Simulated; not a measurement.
# HfPdSe4: what a guessed cell relaxes into, part 2 of 4

Where does this trial cell of HfPdSe4 go when cell and atoms are let free?

DFT PBE, scalar-relativistic, plane waves, PAW.

### 4 A loose first relaxation

The input, input.yaml:

```yaml
crystal:
  lattice:
    - [0.0, 4.04919081, 4.04919081]
    - [4.04919081, 0.0, 4.04919081]
    - [4.04919081, 4.04919081, 0.0]
  atoms:
    - { symbol: Hf, position: [0.0, 0.0, 0.0] }
    - { symbol: Pd, position: [0.75, 0.75, 0.75] }
    - { symbol: Se, position: [0.37534295, 0.37534295, 0.87397116] }
    - { symbol: Se, position: [0.87397116, 0.37534295, 0.37534295] }
    - { symbol: Se, position: [0.37534295, 0.87397116, 0.37534295] }
    - { symbol: Se, position: [0.37534295, 0.37534295, 0.37534295] }
basis:
  ecutwfc: 420
kpoints:
  mp_grid: { grid: [4, 4, 4] }
hamiltonian:
  xc: pbe
scf:
  occupations: { method: gaussian, width: 0.1 }
  lower_state_search: "off"
output:
  forces: true
  stress: true
  eigenvalues: true
relax:
  adjacent_minimum: "off"
  f_tol: 0.04
  max_steps: 70
  cell: { stress_tol: 0.4 }
```

On the command line:

```sh
$ dft run input.yaml --threads 1 --pin off --max-ram 2560MiB --backend cpu --events-out ev --progress --plain --runs-dir out
```

Output:

```text
Warning: RAYON_NUM_THREADS=1 ignored (pool sized by the plan → 1); use --threads N
Engine: dft, x86_64-unknown-linux-gnu
Pseudopotentials: kind: paw
Pseudopotential: Hf, paw, valence charge 26, recommended cutoff 420 eV (normal), Hf.paw
Pseudopotential: Pd, paw, valence charge 18, recommended cutoff 420 eV (normal), Pd.paw
Pseudopotential: Se, paw, valence charge 16, recommended cutoff 420 eV (normal), Se.paw
Functional definition: PBE
  parameter kappa = 0.804
  parameter beta = 0.06672455060314922
  exchange = pbe_x(kappa = kappa, mu = beta*pi^2/3)
  correlation = pbe_c(beta = beta)
Crystal: 6 atoms, lattice volume = 132.781 Å³
Basis set: ecut = 420 eV, 2637 PW (Γ), exchange–correlation on 80×80×80 points (8 copies of the dense FFT grid, shifted against one another)
Bands: 65, of which v1, the nominal top of the filled ones, is band 54 counted from 1 (53 counted from 0)
Symmetry: 24 space group operations
Space group: F-43m (ITA 216), of the structure as read, at distance tolerance 5.1e-5 Å
k-points: 8 of 64 (time reversal used)
Non-local potential: Hf, projectors of the file, l = 0: 3, l = 1: 2, l = 2: 2, l = 3: 3
Non-local potential: Pd, projectors of the file, l = 0: 2, l = 1: 2, l = 2: 2, l = 3: 1
Non-local potential: Se, projectors of the file, l = 0: 2, l = 1: 2, l = 2: 3, l = 3: 1
PAW form: soft (Blöchl's): semilocal exchange-correlation on the pseudo side does not see the compensation charge
PAW one-centre angular grid: Hf, 590 points (default); XC on 64 Gauss nodes
PAW one-centre angular grid: Pd, 590 points (default); XC on 64 Gauss nodes
PAW one-centre angular grid: Se, 590 points (default); XC on 64 Gauss nodes
Initial density: superposition of atomic densities (neutral atoms: chi_scale 0, normalization atom), corrected by the library's trained network
Initial wavefunctions: pseudopotential atomic-orbital guess
Functional: x = pbe(κ = 0.804, μ = 0.2195149727645171), c = pbe(β = 0.06672455060314922)
SCF iter   1: F=—  HF=-44566.880107 eV  |F-HF|=—  |Δ(HF+E_count)|=         —  Δρ=5.30e-3  dr2=6.67e-2  ethr=1.77e-3  ⟨swp⟩=6.0  Hψ=1690  notcnv=0
preconditioner: auto → Kerker (q_TF=auto, 2.636 Å⁻¹)  [metal: Δε(μ)=0.070 eV  Ē_g=9.630 eV  σ=0.100 eV  W_gap=0.38  n_scr=50 (ndim 8)  ℏωp=23.2 eV  f_vac=0.000  D(μ)=9.84/eV (n_scr^D=112)]
SCF iter   2: F=—  HF=-44566.877086 eV  |F-HF|=—  |Δ(HF+E_count)|=   3.02e-3  Δρ=2.89e-3  dr2=2.27e-2  ethr=6.17e-5  ⟨swp⟩=1.1  Hψ=601  notcnv=0
SCF iter   3: F=—  HF=-44566.875380 eV  |F-HF|=—  |Δ(HF+E_count)|=   1.71e-3  Δρ=5.91e-4  dr2=1.03e-3  ethr=2.11e-5  ⟨swp⟩=2.0  Hψ=562  notcnv=0
SCF iter   4: F=—  HF=-44566.874934 eV  |F-HF|=—  |Δ(HF+E_count)|=   4.46e-4  Δρ=3.39e-4  dr2=2.43e-4  ethr=9.53e-7  ⟨swp⟩=2.0  Hψ=891  notcnv=0
SCF iter   5: F=—  HF=-44566.874919 eV  |F-HF|=—  |Δ(HF+E_count)|=   1.52e-5  Δρ=1.24e-4  dr2=3.79e-5  ethr=2.25e-7  ⟨swp⟩=2.1  Hψ=622  notcnv=0
SCF iter   6: F=—  HF=-44566.874924 eV  |F-HF|=—  |Δ(HF+E_count)|=   5.41e-6  Δρ=3.81e-5  dr2=3.96e-6  ethr=3.51e-8  ⟨swp⟩=2.6  Hψ=915  notcnv=0
SCF iter   7: F=—  HF=-44566.874924 eV  |F-HF|=—  |Δ(HF+E_count)|=   7.53e-7  Δρ=1.56e-5  dr2=2.16e-7  ethr=3.67e-9  ⟨swp⟩=2.0  Hψ=916  notcnv=0
SCF iter   8: F=-44566.874924 eV  HF=-44566.874924 eV  |F-HF|=2.44e-9  |Δ(HF+E_count)|=   1.23e-8  Δρ=2.44e-6  dr2=1.00e-8  ethr=9.26e-11  ⟨swp⟩=7.9  Hψ=2039  notcnv=0
SCF 1 converged in 8 iterations: F = -44566.874924 eV  dr2 = 1.00e-8
relax step   1: F+E_penalty+E_count = -44566.87492353 eV  Δ(F+E_penalty+E_count) = +0.000e0 eV  max|allowed force component| = 7.791e-2 eV/Å  Δτ_max = 0.0000 Å  P = -4.633 GPa  Ω = 132.781 Å³  (8 SCF iters, dr2 threshold 1.00e-7 eV, accepted)
Crystal: 6 atoms, lattice volume = 119.685 Å³
Basis set: ecut = 420 eV, 2277 PW (Γ), exchange–correlation on 80×80×80 points (8 copies of the dense FFT grid, shifted against one another)
Initial density: handed on by an earlier stage of this run
Initial wavefunctions: those handed on with the density
iter 1 solved again at ethr=2.93e-3 eV; its pass at ethr=3.10e-3 eV (dr2=3.17e0 eV) is discarded
SCF iter   1: F=—  HF=-44567.339945 eV  |F-HF|=—  |Δ(HF+E_count)|=         —  Δρ=2.86e-2  dr2=3.16e0  ethr=2.93e-3  ⟨swp⟩=1.0  Hψ=2160  notcnv=0
preconditioner: auto → Kerker (q_TF=auto, 2.682 Å⁻¹)  [metal: Δε(μ)=0.067 eV  Ē_g=10.049 eV  σ=0.100 eV  W_gap=0.36  n_scr=50 (ndim 8)  ℏωp=24.5 eV  f_vac=0.000  D(μ)=11.76/eV (n_scr^D=168)]
SCF iter   2: F=—  HF=-44567.123394 eV  |F-HF|=—  |Δ(HF+E_count)|=   2.17e-1  Δρ=1.57e-2  dr2=1.04e0  ethr=2.93e-3  ⟨swp⟩=1.0  Hψ=520  notcnv=0
SCF iter   3: F=—  HF=-44567.015663 eV  |F-HF|=—  |Δ(HF+E_count)|=   1.08e-1  Δρ=4.13e-3  dr2=6.33e-2  ethr=9.61e-4  ⟨swp⟩=2.0  Hψ=630  notcnv=0
SCF iter   4: F=—  HF=-44567.000316 eV  |F-HF|=—  |Δ(HF+E_count)|=   1.53e-2  Δρ=2.14e-3  dr2=9.51e-3  ethr=5.86e-5  ⟨swp⟩=2.0  Hψ=878  notcnv=0
SCF iter   5: F=—  HF=-44567.000085 eV  |F-HF|=—  |Δ(HF+E_count)|=   2.31e-4  Δρ=7.84e-4  dr2=1.13e-3  ethr=8.80e-6  ⟨swp⟩=2.0  Hψ=677  notcnv=0
SCF iter   6: F=—  HF=-44566.999968 eV  |F-HF|=—  |Δ(HF+E_count)|=   1.17e-4  Δρ=1.49e-4  dr2=3.36e-5  ethr=1.05e-6  ⟨swp⟩=2.0  Hψ=730  notcnv=0
SCF iter   7: F=—  HF=-44566.999975 eV  |F-HF|=—  |Δ(HF+E_count)|=   7.06e-6  Δρ=8.58e-5  dr2=1.77e-5  ethr=3.11e-8  ⟨swp⟩=2.0  Hψ=920  notcnv=0
SCF iter   8: F=—  HF=-44566.999974 eV  |F-HF|=—  |Δ(HF+E_count)|=   1.57e-6  Δρ=3.16e-5  dr2=3.00e-6  ethr=1.64e-8  ⟨swp⟩=2.4  Hψ=908  notcnv=0
SCF iter   9: F=-44566.999973 eV  HF=-44566.999973 eV  |F-HF|=8.27e-8  |Δ(HF+E_count)|=   7.10e-7  Δρ=7.20e-6  dr2=1.20e-7  ethr=5.56e-10  ⟨swp⟩=6.8  Hψ=2209  notcnv=0
SCF 2 converged in 9 iterations: F = -44566.999973 eV  dr2 = 1.20e-7
relax step   2: F+E_penalty+E_count = -44566.99997293 eV  Δ(F+E_penalty+E_count) = -1.250e-1 eV  max|allowed force component| = 1.231e-1 eV/Å  Δτ_max = 0.0163 Å  P = +2.232 GPa  Ω = 119.685 Å³  energy of the carried Pulay correction = +1.580e-3 eV  (9 SCF iters, dr2 threshold 6.00e-7 eV, accepted)
Crystal: 6 atoms, lattice volume = 123.613 Å³
Basis set: ecut = 420 eV, 2421 PW (Γ), exchange–correlation on 80×80×80 points (8 copies of the dense FFT grid, shifted against one another)
iter 1 solved again at ethr=2.67e-4 eV; its pass at ethr=3.10e-3 eV (dr2=2.89e-1 eV) is discarded
SCF iter   1: F=—  HF=-44567.062685 eV  |F-HF|=—  |Δ(HF+E_count)|=         —  Δρ=8.30e-3  dr2=2.88e-1  ethr=2.67e-4  ⟨swp⟩=1.0  Hψ=2173  notcnv=0
preconditioner: auto → Kerker (q_TF=auto, 2.668 Å⁻¹)  [metal: Δε(μ)=0.070 eV  Ē_g=9.916 eV  σ=0.100 eV  W_gap=0.38  n_scr=50 (ndim 8)  ℏωp=24.1 eV  f_vac=0.000  D(μ)=9.00/eV (n_scr^D=112)]
SCF iter   2: F=—  HF=-44567.038690 eV  |F-HF|=—  |Δ(HF+E_count)|=   2.40e-2  Δρ=4.61e-3  dr2=9.72e-2  ethr=2.67e-4  ⟨swp⟩=1.0  Hψ=520  notcnv=0
SCF iter   3: F=—  HF=-44567.027247 eV  |F-HF|=—  |Δ(HF+E_count)|=   1.14e-2  Δρ=8.27e-4  dr2=2.06e-3  ethr=9.00e-5  ⟨swp⟩=2.0  Hψ=585  notcnv=0
SCF iter   4: F=—  HF=-44567.026102 eV  |F-HF|=—  |Δ(HF+E_count)|=   1.15e-3  Δρ=5.35e-4  dr2=2.33e-4  ethr=1.90e-6  ⟨swp⟩=2.0  Hψ=933  notcnv=0
SCF iter   5: F=—  HF=-44567.026196 eV  |F-HF|=—  |Δ(HF+E_count)|=   9.44e-5  Δρ=1.63e-4  dr2=4.90e-5  ethr=2.15e-7  ⟨swp⟩=2.0  Hψ=918  notcnv=0
SCF iter   6: F=—  HF=-44567.026184 eV  |F-HF|=—  |Δ(HF+E_count)|=   1.20e-5  Δρ=5.52e-5  dr2=5.63e-6  ethr=4.54e-8  ⟨swp⟩=2.0  Hψ=932  notcnv=0
SCF iter   7: F=—  HF=-44567.026183 eV  |F-HF|=—  |Δ(HF+E_count)|=   8.56e-7  Δρ=2.34e-5  dr2=1.20e-6  ethr=5.21e-9  ⟨swp⟩=2.0  Hψ=800  notcnv=0
SCF iter   8: F=-44567.026183 eV  HF=-44567.026184 eV  |F-HF|=8.15e-8  |Δ(HF+E_count)|=   6.43e-8  Δρ=8.06e-6  dr2=1.45e-7  ethr=5.56e-10  ⟨swp⟩=4.9  Hψ=1951  notcnv=0
SCF 3 converged in 8 iterations: F = -44567.026183 eV  dr2 = 1.45e-7
relax step   3: F+E_penalty+E_count = -44567.02618344 eV  Δ(F+E_penalty+E_count) = -2.621e-2 eV  max|allowed force component| = 2.234e-2 eV/Å  Δτ_max = 0.0110 Å  P = -0.264 GPa  Ω = 123.613 Å³  energy of the carried Pulay correction = +1.089e-3 eV  (8 SCF iters, dr2 threshold 6.00e-7 eV, accepted)
Initial wavefunctions: pseudopotential atomic-orbital guess (no wavefunctions were taken with the density)
iter 1 solved again at ethr=3.24e-8 eV; its pass at ethr=3.10e-3 eV (dr2=3.50e-5 eV) is discarded
SCF iter   1: F=—  HF=-44567.024886 eV  |F-HF|=—  |Δ(HF+E_count)|=         —  Δρ=8.19e-5  dr2=1.39e-6  ethr=3.24e-8  ⟨swp⟩=3.0  Hψ=3103  notcnv=0
preconditioner: auto → Kerker (q_TF=auto, 2.668 Å⁻¹)  [metal: Δε(μ)=0.088 eV  Ē_g=9.916 eV  σ=0.100 eV  W_gap=0.45  n_scr=50 (ndim 8)  ℏωp=24.1 eV  f_vac=0.000  D(μ)=9.91/eV (n_scr^D=112)]
SCF iter   2: F=—  HF=-44567.024903 eV  |F-HF|=—  |Δ(HF+E_count)|=   1.66e-5  Δρ=4.70e-5  dr2=8.92e-7  ethr=1.29e-9  ⟨swp⟩=2.6  Hψ=969  notcnv=0
SCF iter   3: F=—  HF=-44567.024903 eV  |F-HF|=—  |Δ(HF+E_count)|=   1.87e-7  Δρ=2.36e-5  dr2=2.30e-7  ethr=8.26e-10  ⟨swp⟩=2.0  Hψ=922  notcnv=0
SCF iter   4: F=—  HF=-44567.024903 eV  |F-HF|=—  |Δ(HF+E_count)|=   7.30e-8  Δρ=4.00e-6  dr2=1.55e-8  ethr=2.13e-10  ⟨swp⟩=2.0  Hψ=713  notcnv=0
iter 5 did not close the SCF: its close was put off for the readings that it lacked (scf_convergence_deferred on its scf_iter line)
SCF iter   5: F=-44567.024903 eV  HF=-44567.024903 eV  |F-HF|=1.54e-9  |Δ(HF+E_count)|=   1.66e-9  Δρ=1.34e-6  dr2=3.11e-9  ethr=1.44e-11  ⟨swp⟩=2.0  Hψ=940  notcnv=0
SCF iter   6: F=-44567.024903 eV  HF=-44567.024903 eV  |F-HF|=2.69e-10  |Δ(HF+E_count)|=  2.33e-10  Δρ=4.84e-7  dr2=3.31e-10  ethr=2.88e-12  ⟨swp⟩=2.2  Hψ=1804  notcnv=0
SCF 4 converged in 6 iterations: F = -44567.024903 eV  dr2 = 3.31e-10
relax step   4: F+E_penalty+E_count = -44567.02490303 eV  Δ(F+E_penalty+E_count) = +1.280e-3 eV  max|allowed force component| = 2.232e-2 eV/Å  Δτ_max = 0.0000 Å  P = -0.257 GPa  Ω = 123.613 Å³  stress off target by 2.57e-1 GPa  SCF on the basis re-selected at this cell (its energy is not comparable with the rows above)  (6 SCF iters)
basis re-selected at this cell: Δ(F+E_penalty+E_count) = +1.280e-3 eV, ΔP = +0.007 GPa vs the last step (what re-selecting the basis moved, of the pressure what is left beyond the Pulay correction that the steps carried, after the strain that the cell walked since its last selection, with what the two solves' SCF thresholds leave and, on support functions, any second-order correction that the steps lacked; it is no measure of the basis error at this ecutwfc). This SCF's stress stands 2.57e-1 GPa from its target on what of the cell is left free (relax.cell.stress_tol is 4.00e-1 GPa) and its largest allowed force component is 2.23e-2 eV/Å (relax.f_tol is 4.00e-2 eV/Å): within both
SCF converged after 6 iterations
Free energy (F): -44567.024903 eV
Harris-Foulkes:  -44567.024903 eV  (|F-HF|=2.69e-10)
Internal energy: -44566.975366 eV  (E = F + TS)
E sigma→0 (E₀):  -44567.000135 eV
Entropy (-TS):   -0.049537 eV (-8.256 meV/atom)
Fermi energy:    13.906773 eV
--- Per-component energies (eV) ---
  E_band       = -1633.321028
  E_kinetic    = 1402.931323
  E_local      = -15911.089919  (includes V_loc(G=0)·N_el)
  E_nonlocal   = -3402.382692
  E_hartree    = 7586.974937
  E_xc         = -880.890548
  E_vxc        = -864.417484  (∫ρ·V_xc dr)
  E_paw        = -18324.505675  (= ΣΔE_a)
  E_vpaw       = 1967.688443  (= ΣTr[D̂ρ^β])
  E_aug_tail   = -0.001971  (compensation charges beyond the density's cutoff)
  E_ewald      = -15038.010821
  E_smearing   = -0.049537  (= −TS)
  E_closure    = 0.000000  (closes the sum)
  Σ components = -44567.024903   (vs F -44567.024903, Δ=0.00e0)
--- Forces (eV/Å), atoms counted from 1 ---
  atom   1  Hf    -0.00000000     0.00000000     0.00000000
  atom   2  Pd     0.00000000    -0.00000000    -0.00000000
  atom   3  Se     0.02232457     0.02232457    -0.02232457
  atom   4  Se    -0.02232457     0.02232457     0.02232457
  atom   5  Se     0.02232457    -0.02232457     0.02232457
  atom   6  Se    -0.02232457    -0.02232457    -0.02232457
  max |Σ_I F_I| component: 5.55e-17 eV/Å
--- Stress (GPa, compression-positive) ---
       -0.257306       0.000000       0.000000
        0.000000      -0.257306       0.000000
        0.000000      -0.000000      -0.257306
  P = ⅓ Tr σ = -0.2573 GPa (-2.573 kbar)
--- Band table (eV; the first three rows and the last of 8) ---
  k-point 0: bands = ["-69.5164", "-50.0579", "-35.2908", "-35.2908", "-35.2908", "-34.9741", "-34.9529", "-34.9529", "-34.9529", "-34.9337", "-34.9337", "-34.9272", "-34.9272", "-34.9272", "-34.9065", "-34.9065", "-34.9065", "-34.8273", "-34.8273", "-34.8273", "-34.8246", "-34.8246", "-34.8197", "-34.8197", "-34.8197", "-18.5887", "-18.5887", "-18.5887", "-2.7775", "-0.0568", "-0.0568", "-0.0568", "-0.0463", "-0.0463", "-0.0463", "-0.0389", "1.3514", "1.3514", "1.3514", "5.2197", "7.6501", "7.6501", "7.6501", "8.7425", "8.7425", "11.5460", "12.1234", "12.1234", "12.1234", "12.7913", "12.7913", "14.9636", "14.9636", "14.9636", "15.1001", "15.1001", "15.1001", "16.1366", "16.1366", "16.2576", "16.2576", "16.2576", "16.8749", "16.8749", "16.8749"]
  k-point 1: bands = ["-69.5164", "-50.0579", "-35.2907", "-35.2907", "-35.2907", "-34.9715", "-34.9537", "-34.9520", "-34.9520", "-34.9322", "-34.9322", "-34.9290", "-34.9260", "-34.9260", "-34.9099", "-34.9099", "-34.9065", "-34.8273", "-34.8266", "-34.8266", "-34.8245", "-34.8245", "-34.8207", "-34.8207", "-34.8197", "-18.5894", "-18.5888", "-18.5888", "-2.4937", "-0.0627", "-0.0552", "-0.0552", "-0.0470", "-0.0470", "-0.0463", "-0.0393", "0.4473", "1.2829", "1.2829", "6.0890", "7.9252", "7.9949", "7.9949", "9.1198", "9.1198", "11.8589", "11.8589", "11.8965", "12.6461", "12.6461", "12.7380", "13.5263", "13.5263", "13.7396", "14.3866", "15.1432", "15.1805", "15.1805", "15.5691", "15.5691", "16.6168", "16.6168", "16.6711", "18.1237", "18.1237"]
  k-point 2: bands = ["-69.5164", "-50.0579", "-35.2907", "-35.2907", "-35.2907", "-34.9683", "-34.9551", "-34.9512", "-34.9512", "-34.9309", "-34.9309", "-34.9308", "-34.9224", "-34.9224", "-34.9154", "-34.9154", "-34.9065", "-34.8274", "-34.8259", "-34.8259", "-34.8240", "-34.8240", "-34.8222", "-34.8222", "-34.8197", "-18.5901", "-18.5889", "-18.5889", "-2.0443", "-0.4641", "-0.0532", "-0.0532", "-0.0479", "-0.0479", "-0.0463", "-0.0459", "-0.0340", "1.2178", "1.2178", "6.3442", "8.2718", "8.2718", "9.7606", "10.3912", "10.3912", "10.6437", "10.6437", "11.0809", "11.6155", "12.3832", "12.3832", "12.8120", "12.8120", "13.3428", "14.7105", "14.7105", "14.9486", "15.1876", "15.8209", "15.8209", "16.6121", "16.6121", "16.9356", "19.0228", "19.8104"]
  k-point 7: bands = ["-69.5164", "-50.0579", "-35.2907", "-35.2907", "-35.2907", "-34.9620", "-34.9619", "-34.9496", "-34.9496", "-34.9318", "-34.9318", "-34.9254", "-34.9254", "-34.9186", "-34.9185", "-34.9128", "-34.9127", "-34.8265", "-34.8265", "-34.8247", "-34.8246", "-34.8233", "-34.8233", "-34.8214", "-34.8214", "-18.5898", "-18.5895", "-18.5892", "-1.3218", "-1.2728", "-0.0536", "-0.0526", "-0.0521", "-0.0490", "-0.0485", "-0.0468", "-0.0399", "1.0592", "1.0891", "8.1399", "8.1464", "8.1900", "8.4845", "10.3388", "10.4051", "10.7793", "10.7836", "11.7856", "12.0539", "12.2797", "12.4151", "12.5672", "13.1138", "13.7084", "13.8476", "14.0152", "14.5621", "15.2634", "15.4257", "15.6474", "16.0787", "16.6190", "17.7446", "18.5421", "19.4696"]
--- Relaxed structure (3 steps of the walk, 3 accepted, 1 SCFs on fresh bases) ---
  F+E_penalty+E_count = -44567.02490303 eV   max|allowed force component| = 2.232e-2 eV/Å   (the final SCF, on the basis selected at the relaxed cell)
  cell:  # Å, volume = 123.6127 Å³
    - [6.496599341941879e-34, 3.953766507262462, 3.953766507262462]
    - [3.953766507262462, -5.09537203289559e-33, 3.953766507262462]
    - [3.953766507262462, 3.953766507262462, -6.993398115149197e-33]
  atoms:
    - { symbol: Hf, position: [-1.6083649416135534e-17, -1.6012247352637947e-17, -1.6369257670125887e-17] }
    - { symbol: Pd, position: [0.7500000000000001, 0.7500000000000001, 0.7500000000000001] }
    - { symbol: Se, position: [0.3749682003634079, 0.3749682003634079, 0.8750953989097763] }
    - { symbol: Se, position: [0.8750953989097763, 0.3749682003634079, 0.37496820036340794] }
    - { symbol: Se, position: [0.3749682003634079, 0.8750953989097763, 0.37496820036340794] }
    - { symbol: Se, position: [0.3749682003634079, 0.3749682003634079, 0.3749682003634079] }
```

It took 10 s on 1 thread of AMD EPYC 9R45 (Zen 5), shared host; peak memory 0.46 GiB.

Relaxation path:

| step | energy from step 1 (eV/cell) | largest force component (eV/Å) | pressure (GPa) | volume (Å³) |
| --- | --- | --- | --- | --- |
| 1 | 0.0000 | 0.0779 | -4.63 | 132.78 |
| 2 | -0.1250 | 0.1231 | 2.23 | 119.68 |
| 3 | -0.1513 | 0.0223 | -0.26 | 123.61 |
| 4 | -0.1500 | 0.0223 | -0.26 | 123.61 |

Step 1 is the start. Step 4 repeats the geometry before it on a plane-wave basis chosen anew for that cell, so its energy need not be comparable with the rows above.

Lengths and angles in the start's conventional setting:

|  | before | after | change |
| --- | --- | --- | --- |
| a (Å) | 8.098 | 7.908 | -2.4 % |
| b (Å) | 8.098 | 7.908 | -2.4 % |
| c (Å) | 8.098 | 7.908 | -2.4 % |
| volume (Å³/atom) | 22.13 | 20.60 | -6.9 % |
| shortest distance (Å) | 2.855 | 2.795 | -2.1 % |
| space group (0.01 Å) | F-43m | F-43m | same |

The run keeps the 24 symmetry operations of the start, so it could not have lowered the symmetry.

### 5 Spin check on a coarse mesh

The input, input.yaml:

```yaml
crystal:
  lattice:
    - [0.0, 3.9537665073, 3.9537665073]
    - [3.9537665073, 0.0, 3.9537665073]
    - [3.9537665073, 3.9537665073, 0.0]
  atoms:
    - { symbol: Hf, position: [0.0, 0.0, 0.0] }
    - { symbol: Pd, position: [0.25, 0.25, 0.25], spin: 1.0 }
    - { symbol: Se, position: [0.6250317996, 0.6250317996, 0.6250317996] }
    - { symbol: Se, position: [0.6250317996, 0.6250317996, 0.1249046011] }
    - { symbol: Se, position: [0.1249046011, 0.6250317996, 0.6250317996] }
    - { symbol: Se, position: [0.6250317996, 0.1249046011, 0.6250317996] }
basis:
  ecutwfc: 420
kpoints:
  mp_grid: { grid: [4, 4, 4] }
hamiltonian:
  xc: pbe
scf:
  occupations: { method: gaussian, width: 0.1 }
  lower_state_search: "off"
output:
  forces: true
  stress: true
  eigenvalues: true
  populations: true
magnetization:
  spin_polarized: true
```

On the command line:

```sh
$ dft run input.yaml --threads 1 --pin off --max-ram 2560MiB --backend cpu --events-out ev --progress --plain --runs-dir out
```

Output (excerpt; [...] marks lines left out):

```text
[...]
SCF converged after 21 iterations
Magnetization: 0.0000 μB (54.0000 up, 54.0000 down)
Absolute magnetization: 0.0000 μB (∫|ρ↑−ρ↓|, with the PAW one-centre terms)
Spin contamination: 0.0000 ħ² per cell (⟨S²⟩ above its minimum at these occupations)
[...]
        0.000000      -0.000000      -0.257321
  P = ⅓ Tr σ = -0.2573 GPa (-2.573 kbar)
--- Band table (eV; the first three rows and the last of 16) ---
[...]
--- Löwdin populations: 6 sites ---
  site symbol       q [e]    m [muB]
     0     Hf     25.6443     0.0000
     1     Pd     17.4690    -0.0000
     2     Se     16.0603    -0.0000
     3     Se     16.0603    -0.0000
     4     Se     16.0603    -0.0000
     5     Se     16.0603    -0.0000
  spilling = 0.005978 (of n_electrons = 108.000000)
```

It took 11 s on 1 thread of AMD EPYC 9R45 (Zen 5), shared host; peak memory 0.47 GiB.

Site by site:

| atom | Löwdin electrons |
| --- | --- |
| Hf1 | 25.64 |
| Pd2 | 17.47 |
| Se3 | 16.06 |
| Se4 | 16.06 |
| Se5 | 16.06 |
| Se6 | 16.06 |

The Löwdin counts miss 0.65 of the 108 electrons, which the atomic orbitals do not span, so they are no charges.

The same cell is solved with trial moments on Pd. The largest site moment that stays is 0.00 μB and the cell's total 0.00 μB. The workflow keeps spin only above 0.25 μB on a site, so the next run goes without spin.

[end of part 2 of 4]
